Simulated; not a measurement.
**WH+ (quintet): PBE, r2SCAN, PBE0, B3LYP, wB97M-V, B2PLYP, RPA-PBE over vertical gaps between states, def2-TZVPP**

Aim: run WH+ (quintet) with these functionals over vertical gaps between states, and hold them against the top wave-function level at the same points.

Method: def2-TZVPP, all electrons in the functionals, frozen cores in the correlation of double hybrids and RPA; program: unnamed code, Gaussian basis.

Plan: PBE, r2SCAN, PBE0, B3LYP, wB97M-V, B2PLYP, RPA-PBE, at charge 1, quintet; charge 1, triplet; charge 1, septet.

8 further runs of the same task are left out: 3 for a known fault of the program, 2 that didn't finish, 3 set aside as unsound or not needed. Runs told in other sessions of the task aren't counted.

## (1) The geometry

The geometry is a PBE0/def2-TZVP stationary point (not a proven minimum). No spin-orbit coupling is included. Elements past krypton take def2 core potentials.

2 atoms, charge 1, spin multiplicity 5.

Atoms are counted from 1 here; the program's logs count them from 0.

Bond lengths: W1–H2 1.690 Å.

Coordinates:

```csv
atom,x (Å),y (Å),z (Å)
W1,0.00000,0.00000,0.00000
H2,0.00000,0.00000,1.68980
```

No dispersion term is added; wB97M-V holds VV10 nonlocal correlation. B3LYP takes the VWN-RPA correlation.

The geometry shown and the zero of energy belong to the point charge 1, quintet. The yardstick, UCCSD(T), and other wave-function levels (R restricted, U unrestricted, valence and pair active spaces) come from earlier runs.

## (2) PBE, charge 1, quintet

Contents of in.yaml:

```yaml
crystal:
  periodic: [false, false, false]
  atoms:
    - {symbol: W, position_ang: [0.000000, 0.000000, 0.000000]}
    - {symbol: H, position_ang: [0.000000, 0.000000, 1.689800]}
basis:
  gaussian: {orbitals: def2-TZVPP}
total_charge: 1
magnetization: {spin_polarized: true, initial_magnetization: 4}
hamiltonian: {xc: {name: PBE}}
output: {orbitals: {seedname: orbitals}}
```

The run is started by

```sh
> dft run in.yaml --threads 1 --pin off --events-out ev --progress --plain --max-ram 2624MiB --backend cpu
```

Log:

```text
Functional definition: PBE
  name "PBE"
  cite "Perdew, Burke & Ernzerhof, Phys. Rev. Lett. 77, 3865 (1996) doi:10.1103/PhysRevLett.77.3865"
  parent pbe
  parameter kappa = 0.804
  parameter beta = 0.06672455060314922
  exchange = pbe_x(kappa = kappa, mu = beta*pi^2/3)
  correlation = pbe_c(beta = beta)
394 factors; their error is unknown
mean field evaluation 1: about -1826.8168 eV, gradient 2.6e1 eV
mean field evaluation 2: about -1825.0320 eV, gradient 3.3e1 eV
mean field evaluation 4: about -1830.3042 eV, gradient 6.4e0 eV
mean field evaluation 8: about -1830.3115 eV, gradient 4.8e0 eV
mean field evaluation 16: about -1830.4656 eV, gradient 2.7e-2 eV
mean field evaluation 32: about -1826.8168 eV, gradient 2.6e1 eV
mean field evaluation 64: about -1830.4197 eV, gradient 1.3e-6 eV
mean field evaluation 96: about -1830.4197 eV, gradient 1.3e-3 eV
mean field evaluation 128: about -1830.4043 eV, gradient 1.1e0 eV
mean field evaluation 160: about -1830.4301 eV, gradient 5.7e-1 eV
mean field -1830.46550780 eV, -67.2683666777 hartree, gradient 2.2e-6 eV, S^2 6.014469; 14 other end points of the search recorded, 0 dependent functions left out
reference -1830.46554648 eV, -67.2683680991 hartree; 9, 5 occupied and 61, 65 virtual orbitals, 394 factors
Total energy: -1830.46554648 eV, -67.2683680991 hartree
```

Wall time 12 s (1 thread of AMD EPYC 7R13, shared host).

From the report: ⟨S²⟩ of the determinant 6.014 (pure quintet: 6.00).

## (3) PBE, charge 1, triplet

in.yaml: that of step 2 with these lines changed.

```diff
@@ -8,3 +8,3 @@
 total_charge: 1
-magnetization: {spin_polarized: true, initial_magnetization: 4}
+magnetization: {spin_polarized: true, initial_magnetization: 2}
 hamiltonian: {xc: {name: PBE}}
```

Same command.

Log, cut to the lines that bear on the results:

```text
Functional definition: PBE
  name "PBE"
  cite "Perdew, Burke & Ernzerhof, Phys. Rev. Lett. 77, 3865 (1996) doi:10.1103/PhysRevLett.77.3865"
  parent pbe
[...]
394 factors; their error is unknown
[...]
mean field -1829.67202734 eV, -67.2392068085 hartree, gradient 6.6e-6 eV, S^2 2.996472; 32 other end points of the search recorded, 0 dependent functions left out
reference -1829.67206197 eV, -67.2392080812 hartree; 8, 6 occupied and 62, 64 virtual orbitals, 394 factors
Total energy: -1829.67206197 eV, -67.2392080812 hartree
```

Wall time 24 s (1 thread of AMD EPYC 7R13, shared host).

From the report: ⟨S²⟩ of the determinant 2.996 (pure triplet: 2.00). The determinant of PBE (⟨S²⟩ 3.00) is far from a pure spin state, so its energy mixes those of several spin states; that is harmless only where they are near-degenerate.

From charge 1, quintet: +18.3 kcal/mol.

## (4) PBE, charge 1, septet

in.yaml: that of step 3 with these lines changed.

```diff
@@ -8,3 +8,3 @@
 total_charge: 1
-magnetization: {spin_polarized: true, initial_magnetization: 2}
+magnetization: {spin_polarized: true, initial_magnetization: 6}
 hamiltonian: {xc: {name: PBE}}
```

The command is unchanged.

Log:

```text
Functional definition: PBE
  name "PBE"
  cite "Perdew, Burke & Ernzerhof, Phys. Rev. Lett. 77, 3865 (1996) doi:10.1103/PhysRevLett.77.3865"
  parent pbe
  parameter kappa = 0.804
  parameter beta = 0.06672455060314922
  exchange = pbe_x(kappa = kappa, mu = beta*pi^2/3)
  correlation = pbe_c(beta = beta)
394 factors; their error is unknown
mean field evaluation 1: about -1824.4347 eV, gradient 2.6e1 eV
mean field evaluation 2: about -1823.0438 eV, gradient 3.1e1 eV
mean field evaluation 4: about -1827.9768 eV, gradient 1.2e0 eV
mean field evaluation 8: about -1827.9794 eV, gradient 3.1e-2 eV
mean field -1827.97938026 eV, -67.1770031758 hartree, gradient 3.5e-5 eV, S^2 12.000676; 0 other end points of the search recorded, 0 dependent functions left out
reference -1827.97942328 eV, -67.1770047564 hartree; 10, 4 occupied and 60, 66 virtual orbitals, 394 factors
Total energy: -1827.97942328 eV, -67.1770047564 hartree
```

Wall time 0.97 s (1 thread of AMD EPYC 7R13, shared host).

From the report: ⟨S²⟩ of the determinant 12.001 (pure septet: 12.00).

From charge 1, quintet: +57.3 kcal/mol.

## (5) r2SCAN, charge 1, quintet

Contents of in.yaml:

```yaml
crystal:
  periodic: [false, false, false]
  atoms:
    - {symbol: W, position_ang: [0.000000, 0.000000, 0.000000]}
    - {symbol: H, position_ang: [0.000000, 0.000000, 1.689800]}
basis:
  gaussian: {orbitals: def2-TZVPP}
total_charge: 1
magnetization: {spin_polarized: true, initial_magnetization: 4}
hamiltonian: {xc: {name: r2SCAN}}
output: {forces: true}
```

The command is unchanged.

Log, cut to the lines that bear on the results:

```text
Functional definition: r2SCAN
  name "r2SCAN"
  cite "Furness, Kaplan, Ning, Perdew & Sun, J. Phys. Chem. Lett. 11, 8208 (2020) doi:10.1021/acs.jpclett.0c02405"
  cite "Furness, Kaplan, Ning, Perdew & Sun, J. Phys. Chem. Lett. 11, 9248 (2020) doi:10.1021/acs.jpclett.0c03077"
  parent r2scan
[...]
394 factors; their error is unknown
[...]
mean field -1830.77018157 eV, -67.2795632321 hartree, gradient 9.2e-6 eV, S^2 6.023467; 16 other end points of the search recorded, 0 dependent functions left out
[...]
reference -1830.77019511 eV, -67.2795637296 hartree; 9, 5 occupied and 61, 65 virtual orbitals, 394 factors
Total energy: -1830.77019511 eV, -67.2795637296 hartree
Atom 0 at     0.000000     0.000000     0.000000 Å, force     0.000000     0.000000     0.063138 eV/Å
Atom 1 at     0.000000     0.000000     1.689800 Å, force    -0.000000    -0.000000    -0.063138 eV/Å
Dipole moment:     0.010068     0.010069    -0.316317 e Å
```

Wall time 29 s (1 thread of AMD EPYC 7R13, shared host).

From the report: ⟨S²⟩ of the determinant 6.023 (pure quintet: 6.00).

## (6) r2SCAN, charge 1, triplet

in.yaml: that of step 5 with these lines changed.

```diff
@@ -8,4 +8,3 @@
 total_charge: 1
-magnetization: {spin_polarized: true, initial_magnetization: 4}
+magnetization: {spin_polarized: true, initial_magnetization: 2}
 hamiltonian: {xc: {name: r2SCAN}}
-output: {forces: true}
```

Launched as before.

Log, cut to the lines that bear on the results:

```text
Functional definition: r2SCAN
  name "r2SCAN"
  cite "Furness, Kaplan, Ning, Perdew & Sun, J. Phys. Chem. Lett. 11, 8208 (2020) doi:10.1021/acs.jpclett.0c02405"
  cite "Furness, Kaplan, Ning, Perdew & Sun, J. Phys. Chem. Lett. 11, 9248 (2020) doi:10.1021/acs.jpclett.0c03077"
  parent r2scan
[...]
394 factors; their error is unknown
[...]
mean field -1829.95824428 eV, -67.2497250870 hartree, gradient 1.9e-6 eV, S^2 2.998185; 16 other end points of the search recorded, 0 dependent functions left out
reference -1829.95825701 eV, -67.2497255548 hartree; 8, 6 occupied and 62, 64 virtual orbitals, 394 factors
Total energy: -1829.95825701 eV, -67.2497255548 hartree
```

Run time: 64 s. Hardware: 1 thread of AMD EPYC 7R13, shared host.

From the report: ⟨S²⟩ of the determinant 2.998 (pure triplet: 2.00). The determinant of r2SCAN (⟨S²⟩ 3.00) is far from a pure spin state, so its energy mixes those of several spin states; that is harmless only where they are near-degenerate.

From charge 1, quintet: +18.7 kcal/mol.

## (7) r2SCAN, charge 1, septet

in.yaml: that of step 6 with these lines changed.

```diff
@@ -8,3 +8,3 @@
 total_charge: 1
-magnetization: {spin_polarized: true, initial_magnetization: 2}
+magnetization: {spin_polarized: true, initial_magnetization: 6}
 hamiltonian: {xc: {name: r2SCAN}}
```

Launched as before.

Log:

```text
Functional definition: r2SCAN
  name "r2SCAN"
  cite "Furness, Kaplan, Ning, Perdew & Sun, J. Phys. Chem. Lett. 11, 8208 (2020) doi:10.1021/acs.jpclett.0c02405"
  cite "Furness, Kaplan, Ning, Perdew & Sun, J. Phys. Chem. Lett. 11, 9248 (2020) doi:10.1021/acs.jpclett.0c03077"
  parent r2scan
  parameter k0 = 0.174
  parameter k1 = 0.065
  parameter a1 = 4.9479
  exchange = r2scan_x(k0 = k0, k1 = k1, a1 = a1)
  correlation = r2scan_c
394 factors; their error is unknown
mean field evaluation 1: about -1825.4869 eV, gradient 2.5e1 eV
mean field evaluation 2: about -1825.6612 eV, gradient 2.5e1 eV
mean field evaluation 4: about -1828.5340 eV, gradient 8.9e-1 eV
mean field evaluation 8: about -1828.5355 eV, gradient 3.3e-2 eV
mean field -1828.53549633 eV, -67.1974400642 hartree, gradient 4.3e-5 eV, S^2 12.001790; 0 other end points of the search recorded, 0 dependent functions left out
reference -1828.53551128 eV, -67.1974406135 hartree; 10, 4 occupied and 60, 66 virtual orbitals, 394 factors
Total energy: -1828.53551128 eV, -67.1974406135 hartree
```

Wall time 1.9 s (1 thread of AMD EPYC 7R13, shared host).

From the report: ⟨S²⟩ of the determinant 12.002 (pure septet: 12.00).

From charge 1, quintet: +51.5 kcal/mol.

## (8) PBE0, charge 1, quintet

in.yaml: that of step 7 with these lines changed.

```diff
@@ -8,3 +8,4 @@
 total_charge: 1
-magnetization: {spin_polarized: true, initial_magnetization: 6}
-hamiltonian: {xc: {name: r2SCAN}}
+magnetization: {spin_polarized: true, initial_magnetization: 4}
+hamiltonian: {xc: {name: PBE0}}
+output: {forces: true, orbitals: {seedname: orbitals}}
```

Same command.

Log, cut to the lines that bear on the results:

```text
Functional definition: PBE0
  name "PBE0"
  cite "Adamo & Barone, J. Chem. Phys. 110, 6158 (1999) doi:10.1063/1.478522"
  cite "Perdew, Burke & Ernzerhof, Phys. Rev. Lett. 77, 3865 (1996) doi:10.1103/PhysRevLett.77.3865"
  parent pbe
[...]
459 factors; their error is unknown
[...]
mean field -1829.49245613 eV, -67.2326076884 hartree, gradient 3.2e-6 eV, S^2 6.019424; 8 other end points of the search recorded, 0 dependent functions left out
[...]
reference -1829.49248541 eV, -67.2326087643 hartree; 9, 5 occupied and 61, 65 virtual orbitals, 459 factors
Total energy: -1829.49248541 eV, -67.2326087643 hartree
Atom 0 at     0.000000     0.000000     0.000000 Å, force     0.000000    -0.000000     0.019420 eV/Å
Atom 1 at     0.000000     0.000000     1.689800 Å, force    -0.000000     0.000000    -0.019420 eV/Å
Dipole moment:     0.002090     0.001070    -0.334754 e Å
```

It took 7 s on 1 thread of AMD EPYC 7R13, shared host.

From the report: ⟨S²⟩ of the determinant 6.019 (pure quintet: 6.00).

## (9) PBE0, charge 1, triplet

in.yaml: that of step 8 with these lines changed.

```diff
@@ -8,4 +8,4 @@
 total_charge: 1
-magnetization: {spin_polarized: true, initial_magnetization: 4}
+magnetization: {spin_polarized: true, initial_magnetization: 2}
 hamiltonian: {xc: {name: PBE0}}
-output: {forces: true, orbitals: {seedname: orbitals}}
+output: {orbitals: {seedname: orbitals}}
```

Launched as before.

Log, cut to the lines that bear on the results:

```text
Functional definition: PBE0
  name "PBE0"
  cite "Adamo & Barone, J. Chem. Phys. 110, 6158 (1999) doi:10.1063/1.478522"
  cite "Perdew, Burke & Ernzerhof, Phys. Rev. Lett. 77, 3865 (1996) doi:10.1103/PhysRevLett.77.3865"
  parent pbe
[...]
459 factors; their error is unknown
[...]
mean field -1828.64555795 eV, -67.2014847542 hartree, gradient 7.3e-6 eV, S^2 2.998608; 9 other end points of the search recorded, 0 dependent functions left out
reference -1828.64558397 eV, -67.2014857104 hartree; 8, 6 occupied and 62, 64 virtual orbitals, 459 factors
Total energy: -1828.64558397 eV, -67.2014857104 hartree
```

It took 7 s on 1 thread of AMD EPYC 7R13, shared host.

From the report: ⟨S²⟩ of the determinant 2.999 (pure triplet: 2.00). The determinant of PBE0 (⟨S²⟩ 3.00) is far from a pure spin state, so its energy mixes those of several spin states; that is harmless only where they are near-degenerate.

From charge 1, quintet: +19.5 kcal/mol.

The fields below are evaluated on a grid from the run's orbitals.

Frontier orbitals at PBE0/def2-TZVPP (alpha spin), with the share of their density that lies nearest to each atom:

```csv
orbital,energy (eV),lies on
HOMO,-13.70,W1 89 %; H2 11 %
LUMO,-10.53,W1 95 %
```

ELF in a plane through or near 2 of the atoms.

Ten even steps from '0' (0.00) to '9' (1.00):
```
0000000000000000000000000000
0000000011111100000000000000
0000001223332211000000000000
0000012333333321111000000000
0000012333344332222210000000
0000112334444333456641000000
0000012345554334789985300000
0000011357776436999998610000
0000001477677547999999820000
0000012574017548999999830000
0000012684007548999999830000
0000012577677437999999720000
0000122467775325899998610000
0000133455553223688885300000
0001245555432222345541000000
0000245665432211111100000000
0000245655432111000000000000
0000123444322110000000000000
0000001222211000000000000000
0000000000000000000000000000
```
The map spans 6.9 Å across and 5.2 Å up, centred on the molecule. Atoms in the plane (x, y in Å): W1 (-0.8, 0.0), H2 (0.8, 0.0).

log10 of the density (e/Å³) in the same plane.

Ten even steps from ' ' (-4.0) to '@' (0.7):
```
        ....::::::::::::::::::::......                  
      ..::::--------------------::::....                
  ....::::----================------::::....            
  ..::::--====++++++++++++++++====------::....          
  ..::----==++++++******++++++++======--::::....        
..::::--==++++****######******++++++++==----::..        
..::--====++**####%%%%%%######******++++==----::..      
..::--==++****##%%@@@@@@%%%%######******++==--::..      
..::--==++**##%%@@@@@@@@@@%%%%%%%%####**++====--::..    
..::--==++**##%%@@@@##%%@@@@%%%%%%%%%%##++====--::..    
..::--==++**##%%@@@@##%%@@@@%%%%%%%%%%##**====--::..    
..::--==++**##%%@@@@@@@@@@%%%%%%%%####**++====--::..    
..::--==++****##%%@@@@@@%%%%########****++==--::..      
..::--==++++**####%%%%%%######******++++==----::..      
..::::--==++++****######******++++++====----::..        
..::::--====++++++******++++++++======--::::....        
  ..::----====++++++++++++++++====------::....          
  ....::------================----::::::....            
    ....::::------------------::::::....                
      ....::::::::::::::::::::::......                  
```
The map spans 6.9 Å across and 5.2 Å up, centred on the molecule. Atoms in the plane (x, y in Å): W1 (-0.8, 0.0), H2 (0.8, 0.0).

On the surface of density 0.002 e/bohr³ the electrostatic potential runs from 4.77 to 9.02 V.

The spin density lies nearest to W1 90 %; H2 10 %.

## (10) PBE0, charge 1, septet

in.yaml: that of step 9 with these lines changed.

```diff
@@ -8,3 +8,3 @@
 total_charge: 1
-magnetization: {spin_polarized: true, initial_magnetization: 2}
+magnetization: {spin_polarized: true, initial_magnetization: 6}
 hamiltonian: {xc: {name: PBE0}}
```

Same command.

Log:

```text
Functional definition: PBE0
  name "PBE0"
  cite "Adamo & Barone, J. Chem. Phys. 110, 6158 (1999) doi:10.1063/1.478522"
  cite "Perdew, Burke & Ernzerhof, Phys. Rev. Lett. 77, 3865 (1996) doi:10.1103/PhysRevLett.77.3865"
  parent pbe
  parameter a = 0.25
  parameter kappa = 0.804
  parameter beta = 0.06672455060314922
  exchange = (1 - a)*pbe_x(kappa = kappa, mu = beta*pi^2/3) + a*exact_x
  correlation = pbe_c(beta = beta)
459 factors; their error is unknown
mean field evaluation 1: about -1824.6690 eV, gradient 2.3e1 eV
mean field evaluation 2: about -1825.5849 eV, gradient 1.9e1 eV
mean field evaluation 4: about -1827.1408 eV, gradient 4.7e-1 eV
mean field evaluation 8: about -1827.1530 eV, gradient 7.8e-3 eV
mean field -1827.15298142 eV, -67.1466335786 hartree, gradient 8.9e-6 eV, S^2 12.001257; 0 other end points of the search recorded, 0 dependent functions left out
reference -1827.15301381 eV, -67.1466347687 hartree; 10, 4 occupied and 60, 66 virtual orbitals, 459 factors
Total energy: -1827.15301381 eV, -67.1466347687 hartree
```

Run time: 1 s. Hardware: 1 thread of AMD EPYC 7R13, shared host.

From the report: ⟨S²⟩ of the determinant 12.001 (pure septet: 12.00).

From charge 1, quintet: +53.9 kcal/mol.

## (11) B3LYP, charge 1, quintet

Contents of in.yaml:

```yaml
crystal:
  periodic: [false, false, false]
  atoms:
    - {symbol: W, position_ang: [0.000000, 0.000000, 0.000000]}
    - {symbol: H, position_ang: [0.000000, 0.000000, 1.689800]}
basis:
  gaussian: {orbitals: def2-TZVPP}
total_charge: 1
magnetization: {spin_polarized: true, initial_magnetization: 4}
hamiltonian: {xc: {name: B3LYP}}
```

The command is unchanged.

Log, cut to the lines that bear on the results:

```text
Functional definition: B3LYP
  name "B3LYP"
  cite "Stephens, Devlin, Chabalowski & Frisch, J. Phys. Chem. 98, 11623 (1994) doi:10.1021/j100096a001"
  cite "Becke, Phys. Rev. A 38, 3098 (1988) doi:10.1103/PhysRevA.38.3098"
  cite "Lee, Yang & Parr, Phys. Rev. B 37, 785 (1988) doi:10.1103/PhysRevB.37.785"
  cite "Vosko, Wilk & Nusair, Can. J. Phys. 58, 1200 (1980) doi:10.1139/p80-159"
[...]
439 factors; their error is unknown
[...]
mean field -1830.34325189 eV, -67.2638738557 hartree, gradient 6.0e-6 eV, S^2 6.012173; 7 other end points of the search recorded, 0 dependent functions left out
reference -1830.34343525 eV, -67.2638805942 hartree; 9, 5 occupied and 61, 65 virtual orbitals, 439 factors
Total energy: -1830.34343525 eV, -67.2638805942 hartree
```

Wall time 6 s (1 thread of AMD EPYC 7R13, shared host).

From the report: ⟨S²⟩ of the determinant 6.012 (pure quintet: 6.00).

## (12) B3LYP, charge 1, triplet

in.yaml: that of step 11 with these lines changed.

```diff
@@ -8,3 +8,3 @@
 total_charge: 1
-magnetization: {spin_polarized: true, initial_magnetization: 4}
+magnetization: {spin_polarized: true, initial_magnetization: 2}
 hamiltonian: {xc: {name: B3LYP}}
```

Launched as before.

Log, cut to the lines that bear on the results:

```text
Functional definition: B3LYP
  name "B3LYP"
  cite "Stephens, Devlin, Chabalowski & Frisch, J. Phys. Chem. 98, 11623 (1994) doi:10.1021/j100096a001"
  cite "Becke, Phys. Rev. A 38, 3098 (1988) doi:10.1103/PhysRevA.38.3098"
  cite "Lee, Yang & Parr, Phys. Rev. B 37, 785 (1988) doi:10.1103/PhysRevB.37.785"
  cite "Vosko, Wilk & Nusair, Can. J. Phys. 58, 1200 (1980) doi:10.1139/p80-159"
[...]
439 factors; their error is unknown
[...]
mean field -1829.66781190 eV, -67.2390518939 hartree, gradient 8.7e-6 eV, S^2 2.987285; 15 other end points of the search recorded, 0 dependent functions left out
reference -1829.66799222 eV, -67.2390585205 hartree; 8, 6 occupied and 62, 64 virtual orbitals, 439 factors
Total energy: -1829.66799222 eV, -67.2390585205 hartree
```

Run time: 28 s. Hardware: 1 thread of AMD EPYC 7R13, shared host.

From the report: ⟨S²⟩ of the determinant 2.987 (pure triplet: 2.00). The determinant of B3LYP (⟨S²⟩ 2.99) is far from a pure spin state, so its energy mixes those of several spin states; that is harmless only where they are near-degenerate.

From charge 1, quintet: +15.6 kcal/mol.

## (13) B3LYP, charge 1, septet

in.yaml: that of step 12 with these lines changed.

```diff
@@ -8,3 +8,3 @@
 total_charge: 1
-magnetization: {spin_polarized: true, initial_magnetization: 2}
+magnetization: {spin_polarized: true, initial_magnetization: 6}
 hamiltonian: {xc: {name: B3LYP}}
```

Same command.

Log:

```text
Functional definition: B3LYP
  name "B3LYP"
  cite "Stephens, Devlin, Chabalowski & Frisch, J. Phys. Chem. 98, 11623 (1994) doi:10.1021/j100096a001"
  cite "Becke, Phys. Rev. A 38, 3098 (1988) doi:10.1103/PhysRevA.38.3098"
  cite "Lee, Yang & Parr, Phys. Rev. B 37, 785 (1988) doi:10.1103/PhysRevB.37.785"
  cite "Vosko, Wilk & Nusair, Can. J. Phys. 58, 1200 (1980) doi:10.1139/p80-159"
  parameter a0 = 0.2
  parameter ax = 0.72
  parameter ac = 0.81
  exchange = (1 - a0 - ax)*slater_x + ax*b88_x + a0*exact_x
  correlation = (1 - ac)*vwn_rpa_c + ac*lyp_c
439 factors; their error is unknown
mean field evaluation 1: about -1824.7641 eV, gradient 2.4e1 eV
mean field evaluation 2: about -1825.3834 eV, gradient 2.2e1 eV
mean field evaluation 4: about -1827.5305 eV, gradient 5.7e-1 eV
mean field evaluation 8: about -1827.5400 eV, gradient 6.2e-3 eV
mean field -1827.54002891 eV, -67.1608573111 hartree, gradient 6.4e-5 eV, S^2 12.000524; 0 other end points of the search recorded, 0 dependent functions left out
reference -1827.54022377 eV, -67.1608644722 hartree; 10, 4 occupied and 60, 66 virtual orbitals, 439 factors
Total energy: -1827.54022377 eV, -67.1608644722 hartree
```

Wall time 1.1 s (1 thread of AMD EPYC 7R13, shared host).

From the report: ⟨S²⟩ of the determinant 12.001 (pure septet: 12.00).

From charge 1, quintet: +64.6 kcal/mol.

[end of part 1 of 2]
